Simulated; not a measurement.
**AsBH5N: inputs that go wrong**

Aim: try 3 inputs for AsBH5N as typed, read how each ends, and find what has to change.

Program: an electronic-structure code, Gaussian basis. Level of theory: the settings change from run to run. These are calculated values, not measurements.

## (1) The geometry

An earlier PBE0-D4 in a triple-zeta def2 set relaxation fixed the geometry.

SMILES `B[AsH]N`, 8 atoms, charge 0, spin multiplicity 1.

Atoms are counted from 1 here; the program's logs count them from 0.

Bond lengths: B1–As2 1.972 Å, B1–H4 1.195 Å, B1–H5 1.194 Å, As2–N3 1.855 Å, As2–H6 1.518 Å, N3–H7 1.010 Å, N3–H8 1.011 Å. Angles: As2–B1–H4 121.3°, As2–B1–H5 117.7°, H4–B1–H5 120.5°, B1–As2–N3 107.5°, B1–As2–H6 98.3°, N3–As2–H6 99.7°, As2–N3–H7 110.2°, As2–N3–H8 113.0°, H7–N3–H8 108.6°.

## (2) Attempt 1

File in.yaml:

```yaml
crystal:
  periodic: [false, false, false]
  atoms:
    - {symbol: B, position_ang: [-0.903492, 0.664936, -0.956899]}
    - {symbol: As, position_ang: [0.721755, 0.657256, 0.160482]}
    - {symbol: N, position_ang: [-1.193723, -0.257057, -1.263449]}
    - {symbol: H, position_ang: [-1.243723, -0.307057, -1.563449]}
    - {symbol: H, position_ang: [-1.452739, 1.710926, -1.132048]}
    - {symbol: H, position_ang: [0.159299, 1.384481, 1.368532]}
    - {symbol: H, position_ang: [1.769874, -1.461117, 0.573267]}
    - {symbol: H, position_ang: [0.141349, -1.661789, 0.619380]}
basis:
  gaussian: {orbitals: 6-31G, nuclear_model: gaussian}
hamiltonian: {xc: {name: PBE0-DH}}
output: {forces: true}
```

Command:

```console
dft run in.yaml --threads 2 --pin off --events-out ev --progress --plain --max-ram 4352MiB
```

Standard output, cut to the lines that bear on the results:

```text
Functional definition: PBE0-DH
  name "PBE0-DH"
  cite "Brémond & Adamo, J. Chem. Phys. 135, 024106 (2011) doi:10.1063/1.3604569"
  cite "Perdew, Burke & Ernzerhof, Phys. Rev. Lett. 77, 3865 (1996) doi:10.1103/PhysRevLett.77.3865"
[...]
672 factors; integrals over basis functions are off by at most 3.0e-4 eV
[...]
mean field -62955.16503081 eV, -2313.5596423389 hartree, gradient 2.2e-6 eV, S^2 0.000000; 0 other end points of the search recorded, 0 dependent functions left out; unrestricted orbitals would lower it
11 core orbitals not correlated: weight in the atoms' cores, before any rotation towards them, 1.000 or more for the frozen orbitals, at most 0.000 for the correlated occupied ones
reference -62955.16504594 eV, -2313.5596428946 hartree; 14, 14 occupied and 32, 32 virtual orbitals, 672 factors
second order -13.08171153 eV of doubles, -0.00000000 eV of singles
[...]
Total energy: -62956.80025988 eV, -2313.6197358986 hartree
Atom 0 at    -0.903492     0.664936    -0.956899 Å, force     9.313545    35.556687    14.851998 eV/Å
Atom 1 at     0.721755     0.657256     0.160482 Å, force     2.959703    -0.809695     2.420106 eV/Å
Atom 2 at    -1.193723    -0.257057    -1.263449 Å, force   104.665039    82.740613   652.757725 eV/Å
Atom 3 at    -1.243723    -0.307057    -1.563449 Å, force  -118.371154  -121.497689  -671.259492 eV/Å
Atom 4 at    -1.452739     1.710926    -1.132048 Å, force     1.039795     1.342244     0.288975 eV/Å
Atom 5 at     0.159299     1.384481     1.368532 Å, force     0.346136     0.146297     0.899275 eV/Å
Atom 6 at     1.769874    -1.461117     0.573267 Å, force    -2.183820     0.774744     0.068327 eV/Å
Atom 7 at     0.141349    -1.661789     0.619380 Å, force     2.230757     1.746799    -0.026913 eV/Å
Dipole moment:     0.246276     0.092596     0.214422 e Å
```

Wall time 2.6 s (2 threads of Arm Neoverse V2, shared host).

**Diagnosis.** It ended without an error, which proves nothing about the input. One atom was put on top of another. The shortest distance is 0.31 Å (N3–H4), against 1.01 Å in the relaxed molecule. Its energy is no property of the relaxed molecule. Fix: restore the atom's position.

## (3) Attempt 2

File in.yaml:

```yaml
crystal:
  periodic: [false, false, false]
  atoms:
    - {symbol: B, position_ang: [-0.903492, 0.664936, -0.956899]}
    - {symbol: As, position_ang: [0.721755, 0.657256, 0.160482]}
    - {symbol: N, position_ang: [0.899978, -1.044837, 0.874935]}
    - {symbol: H, position_ang: [-1.243723, -0.307057, -1.563449]}
    - {symbol: H, position_ang: [-1.452739, 1.710926, -1.132048]}
    - {symbol: H, position_ang: [0.159299, 1.384481, 1.368532]}
    - {symbol: H, position_ang: [1.769874, -1.461117, 0.573267]}
    - {symbol: H, position_ang: [0.141349, -1.661789, 0.619380]}
basis:
  gaussian: {orbitals: def2-SVP}
hamiltonian: {xc: {name: HSE06}}
outputs: {forces: true}
output: {forces: true}
```

Launched as before.

Standard output:

```text
Error: YAML parse error: error: line 15 column 1: unknown field `outputs`, expected one of crystal, accuracy, basis, kpoints, hamiltonian, magnetization, projection, total_charge, correlation, batch, efield, external_charges, scf, relax, neb, saddle, md, ramp, phonons, dielectric, real_time, elastic, magnetic_configurations, gw, evaluate, workflow, output, checkpoint, execution
  --> <input>:15:1
   |
13 |   gaussian: {orbitals: def2-SVP}
14 | hamiltonian: {xc: {name: HSE06}}
15 | outputs: {forces: true}
   | ^ unknown field `outputs`, expected one of crystal, accuracy, basis, kpoints, hamiltonian, magnetization, projection, total_charge, correlation, batch, efield, external_charges, scf, relax, neb, saddle, md, ramp, phonons, dielectric, real_time, elastic, magnetic_configurations, gw, evaluate, workflow, output, checkpoint, execution
16 | output: {forces: true}
   |
```

Run time: 0.05 s. Hardware: 2 threads of Arm Neoverse V2, shared host.

Diagnosis: The program refused the input. The input holds a key that doesn't belong there. 

## (4) Attempt 3

File in.yaml:

```yaml
crystal:
  periodic: [false, false, false]
  atoms:
    - {symbol: B, position_ang: [-0.903492, 0.664936, -0.956899]}
    - {symbol: As, position_ang: [0.721755, 0.657256, 0.160482]}
    - {symbol: N, position_ang: [0.899978, -1.044837, 0.874935]}
    - {symbol: H, position_ang: [-1.243723, -0.307057, -1.563449]}
    - {symbol: H, position_ang: [-1.452739, 1.710926, -1.132048]}
    - {symbol: H, position_ang: [0.159299, 1.384481, 1.368532]}
    - {symbol: H, position_ang: [1.769874, -1.461117, 0.573267]}
    - {symbol: H, position_ang: [0.141349, -1.661789, 0.619380]}
basis:
  gaussian: {orbitals: cc-pVTZ}
total_charge: 4
hamiltonian: {xc: {name: r2SCANh}, dispersion: d3bjatm}
output: {forces: true}
```

Launched as before.

Standard output, cut to the lines that bear on the results:

```text
Functional definition: r2SCANh
  name "r2SCANh"
  cite "Bursch, Neugebauer, Ehlert & Grimme, J. Chem. Phys. 156, 134105 (2022) doi:10.1063/5.0086040"
  cite "Furness, Kaplan, Ning, Perdew & Sun, J. Phys. Chem. Lett. 11, 8208 (2020) doi:10.1021/acs.jpclett.0c02405"
  cite "Furness, Kaplan, Ning, Perdew & Sun, J. Phys. Chem. Lett. 11, 9248 (2020) doi:10.1021/acs.jpclett.0c03077"
  parent r2scan
[...]
1072 factors; their error is unknown
[...]
mean field -63008.17056058 eV, -2315.5075596293 hartree, gradient 2.3e-5 eV, S^2 0.000000; 4 other end points of the search recorded, 0 dependent functions left out
[...]
reference -63008.17056953 eV, -2315.5075599581 hartree; 23, 23 occupied and 150, 150 virtual orbitals, 1072 factors
Total energy: -63008.21081431 eV, -2315.5090389267 hartree
Atom 0 at    -0.903492     0.664936    -0.956899 Å, force    -5.379237    -0.563201    -5.554268 eV/Å
Atom 1 at     0.721755     0.657256     0.160482 Å, force     3.419120    -0.147800     3.299454 eV/Å
Atom 2 at     0.899978    -1.044837     0.874935 Å, force     0.563188     2.851399    -2.559237 eV/Å
Atom 3 at    -1.243723    -0.307057    -1.563449 Å, force     0.461151    -2.817449     0.228556 eV/Å
Atom 4 at    -1.452739     1.710926    -1.132048 Å, force     0.135405     3.582548     0.891861 eV/Å
Atom 5 at     0.159299     1.384481     1.368532 Å, force    -0.000511     1.602708     2.033351 eV/Å
Atom 6 at     1.769874    -1.461117     0.573267 Å, force     3.015231    -2.112698     0.979917 eV/Å
Atom 7 at     0.141349    -1.661789     0.619380 Å, force    -2.214348    -2.395507     0.680366 eV/Å
Dipole moment:    -0.990693    -0.573545    -0.455570 e Å
```

It took 8.5 s on 2 threads of Arm Neoverse V2, shared host; peak memory 0.4 GiB.

Diagnosis: It ended without an error, which proves nothing about the input. The charge is far from anything that the molecule holds. It asks for charge +4; the species has 0. Its energy belongs to another ion. Fix: type the charge that the molecule really has.

## (5) How the tries ended

| attempt | level | ended | cause | time |
| --- | --- | --- | --- | --- |
| 1 | PBE0-DH/6-31G | converged | one atom was put on top of another | 2.6 s |
| 2 | HSE06/def2-SVP | refused | the input holds a key that doesn't belong there | 0.05 s |
| 3 | r2SCANh/cc-pVTZ | converged | the charge is far from anything that the molecule holds | 8.5 s |

**Reading.** 2 converged, 1 refused. A refusal costs next to no computing time. The dangerous case is the input that converges on a wrong geometry, charge, spin, basis or grid: often only a look at the input shows it.
